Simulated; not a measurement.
# The series with 4 electrons, Au⁷⁵⁺ to Bk⁹³⁺

Aim: how levels and radii change as the nucleus grows at a fixed number of electrons, all in [He] 2s2.

Program: a radial shooting solver on a logarithmic mesh, Libxc functionals. Level of theory: scalar-relativistic Kohn-Sham, SCAN, spin-unpolarised, spherical densities, finite nucleus. These are calculated values, not measurements, unless marked.

1 further run of the same task is left out (it didn't finish).

## Step 1: Starting point

| Item | Value |
| --- | --- |
| electrons | 4 |
| ions | Au⁷⁵⁺, Tl⁷⁷⁺, Bi⁷⁹⁺, At⁸¹⁺, Fr⁸³⁺, Ac⁸⁵⁺, Pa⁸⁷⁺, Np⁸⁹⁺, Bk⁹³⁺ |
| configuration | [He] 2s2 |

The outer shells:

[He] 2s2
```
[He] core
2s [↑↓]
```

In the logs a row gives level, spin channel, occupation and eigenvalue; Etot, Ekin, Encl (electron-nucleus), Eh (Hartree) and Exc are energies, all in hartree; err is the last residual, it the number of iterations.

## Step 2: Au⁷⁵⁺

The run's settings:

```text
Z 79
configuration [He] 2s2 2p0 3s0
relativity scalar-relativistic
functional scan,scan
spin unpolarised
nucleus finite rms 5.4371 fm
c 137.035999084
```

What it wrote:

```text
1s      1   2.0000       -3321.27681807
2s      1   2.0000        -824.40753990
2p      1   0.0000        -759.48459743
3s      1   0.0000        -346.99569448
Etot -8480.546840519692
Ekin 10251.248689068883
Encl -18872.38662387507
Eh 215.06859956715846
Exc -74.47750528066311
err 4.596912467666907e-06
it 12
```

2s is the highest filled level (-22433 eV).

Sizes of the orbitals, from the radial functions (bohr):

```tsv
level	occupation	energy (eV)	<r>	outermost maximum (interpolated)	90 % within	nodes
1s	2	-90377	0.01680	0.0104	0.0307	0
2s	2	-22433	0.06834	0.0587	0.106	1
2p	0	-20667	0.06098	0.0480	0.0987	0
3s	0	-9442.2	0.1561	0.152	0.226	2
```

Radial density 4πr²ρ:

```tsv
r (bohr)	4πr²ρ (e/bohr)
0.000707	6.032
0.000973	9.770
0.00134	15.56
0.00183	23.96
0.00252	36.17
0.00347	52.34
0.00474	70.90
0.00653	89.32
0.00899	100.5
0.0123	96.87
0.0169	75.61
0.0233	46.36
0.0318	28.66
0.0438	29.61
0.0604	32.79
0.0825	21.83
0.114	6.743
0.156	0.7647
0.214	0.02537
```

## Step 3: Tl⁷⁷⁺

The run's settings:

```text
Z 81
configuration [He] 2s2 2p0 3s0
relativity scalar-relativistic
functional scan,scan
spin unpolarised
nucleus finite rms 5.4759 fm
c 137.035999084
```

What it wrote:

```text
1s      1   2.0000       -3514.12464991
2s      1   2.0000        -874.17983394
2p      1   0.0000        -801.80043344
3s      1   0.0000        -367.67806146
Etot -8972.307792891796
Ekin 10976.42699400264
Encl -20094.13598463591
Eh 222.51515841131805
Exc -77.1139606698448
err 4.295731594252244e-06
it 13
```

2s is the highest filled level (-23788 eV).

## Step 4: Bi⁷⁹⁺

The run's settings:

```text
Z 83
configuration [He] 2s2 2p0 3s0
relativity scalar-relativistic
functional scan,scan
spin unpolarised
nucleus finite rms 5.5211 fm
c 137.035999084
```

What it wrote:

```text
1s      1   2.0000       -3714.39353004
2s      1   2.0000        -926.03947216
2p      1   0.0000        -845.42092356
3s      1   0.0000        -389.16572340
Etot -9483.263138950546
Ekin 11748.225938255835
Encl -21381.82587004758
Eh 230.16868884021522
Exc -79.83189599901326
err 5.780243035892014e-06
it 12
```

Highest occupied level: 2s at -25199 eV.

## Step 5: At⁸¹⁺

The run's settings:

```text
Z 85
configuration [He] 2s2 2p0 3s0
relativity scalar-relativistic
functional scan,scan
spin unpolarised
nucleus finite rms 5.5391 fm
c 137.035999084
```

What it wrote:

```text
1s      1   2.0000       -3922.39850687
2s      1   2.0000        -980.08582786
2p      1   0.0000        -890.36319207
3s      1   0.0000        -411.49037240
Etot -10014.25678881689
Ekin 12570.967302275296
Encl -22740.632200124637
Eh 238.04696472389816
Exc -82.6388556914485
err 6.593721642336965e-06
it 12
```

Highest occupied level: 2s at -26669 eV.

## Step 6: Fr⁸³⁺

The run's settings:

```text
Z 87
configuration [He] 2s2 2p0 3s0
relativity scalar-relativistic
functional scan,scan
spin unpolarised
nucleus finite rms 5.6951 fm
c 137.035999084
```

What it wrote:

```text
1s      1   2.0000       -4138.28466997
2s      1   2.0000       -1036.39339965
2p      1   0.0000        -936.64573784
3s      1   0.0000        -434.67661844
Etot -10565.733841131443
Ekin 13446.849289919293
Encl -24173.202235512763
Eh 246.1570618812586
Exc -85.53795741923162
err 7.757876671452524e-06
it 12
```

2s is the highest filled level (-28202 eV).

## Step 7: Ac⁸⁵⁺

The run's settings:

```text
Z 89
configuration [He] 2s2 2p0 3s0
relativity scalar-relativistic
functional scan,scan
spin unpolarised
nucleus finite rms 5.6697 fm
c 137.035999084
```

What it wrote:

```text
1s      1   2.0000       -4362.72457197
2s      1   2.0000       -1095.13291961
2p      1   0.0000        -984.28575771
3s      1   0.0000        -458.77684300
Etot -11139.4151638737
Ekin 14385.350429128426
Encl -25690.758617827203
Eh 254.53947026011582
Exc -88.54644543503863
err 5.934862540796843e-07
it 13
```

Highest occupied level: 2s at -29800 eV.

## Step 8: Pa⁸⁷⁺

The run's settings:

```text
Z 91
configuration [He] 2s2 2p0 3s0
relativity scalar-relativistic
functional scan,scan
spin unpolarised
nucleus finite rms 5.6995 fm
c 137.035999084
```

What it wrote:

```text
1s      1   2.0000       -4595.84139188
2s      1   2.0000       -1156.38551388
2p      1   0.0000       -1033.30332994
3s      1   0.0000        -483.81775161
Etot -11735.714248041138
Ekin 15388.776606368756
Encl -27296.023863128157
Eh 263.2001638460265
Exc -91.66715512776321
err 6.958732529093851e-07
it 13
```

The top filled level is 2s, -31467 eV.

## Step 9: Np⁸⁹⁺

The run's settings:

```text
Z 93
configuration [He] 2s2 2p0 3s0
relativity scalar-relativistic
functional scan,scan
spin unpolarised
nucleus finite rms 5.7436 fm
c 137.035999084
```

What it wrote:

```text
1s      1   2.0000       -4838.07361346
2s      1   2.0000       -1220.29296938
2p      1   0.0000       -1083.71811749
3s      1   0.0000        -509.84362676
Etot -12355.81363806066
Ekin 16463.93008601054
Encl -28996.997486793614
Eh 272.1652767732261
Exc -94.91151405081061
err 8.633801409266713e-07
it 13
```

The top filled level is 2s, -33206 eV.

## Step 10: Bk⁹³⁺

The run's settings:

```text
Z 97
configuration [He] 2s2 2p0 3s0
relativity scalar-relativistic
functional scan,scan
spin unpolarised
nucleus finite rms 5.8153 fm
c 137.035999084
```

What it wrote:

```text
1s      1   2.0000       -5351.79030475
2s      1   2.0000       -1356.70374481
2p      1   0.0000       -1188.82163562
3s      1   0.0000        -565.04633796
Etot -13672.585248809835
Ekin 18860.614655700017
Encl -32722.501957666278
Eh 291.12450710664166
Exc -101.82245395021714
err 1.0481893882782984e-06
it 13
```

2s is the highest filled level (-36918 eV).

## Step 11: Results

```tsv
ion	E (hartree)	ε(1s) (eV)	ε(2s) (eV)	ε(2p, empty) (eV)	ε(3s, empty) (eV)	<r>(2s) (bohr)
Au⁷⁵⁺	-8480.5468	-90377	-22433	-20667	-9442.2	0.06834
Tl⁷⁷⁺	-8972.3078	-95624	-23788	-21818	-10005.0	0.06612
Bi⁷⁹⁺	-9483.2631	-101074	-25199	-23005	-10589.7	0.06399
At⁸¹⁺	-10014.2568	-106734	-26669	-24228	-11197.2	0.06195
Fr⁸³⁺	-10565.7338	-112608	-28202	-25487	-11828.2	0.05998
Ac⁸⁵⁺	-11139.4152	-118716	-29800	-26784	-12484.0	0.05809
Pa⁸⁷⁺	-11735.7142	-125059	-31467	-28118	-13165.4	0.05626
Np⁸⁹⁺	-12355.8136	-131651	-33206	-29489	-13873.6	0.05450
Bk⁹³⁺	-13672.5852	-145630	-36918	-32349	-15375.7	0.05114
```

Between Au⁷⁵⁺ and Bk⁹³⁺, 2s binds 1.65 times more strongly and its mean radius falls by a factor 1.34. The order of these tabulated levels, which need not hold every outer shell, does not change along the series. The configuration is held, so it need not be the ground state of every ion.

Time and hardware: 9 timed runs behind this took 0.04 s of wall time each, on one thread (processor not recorded).
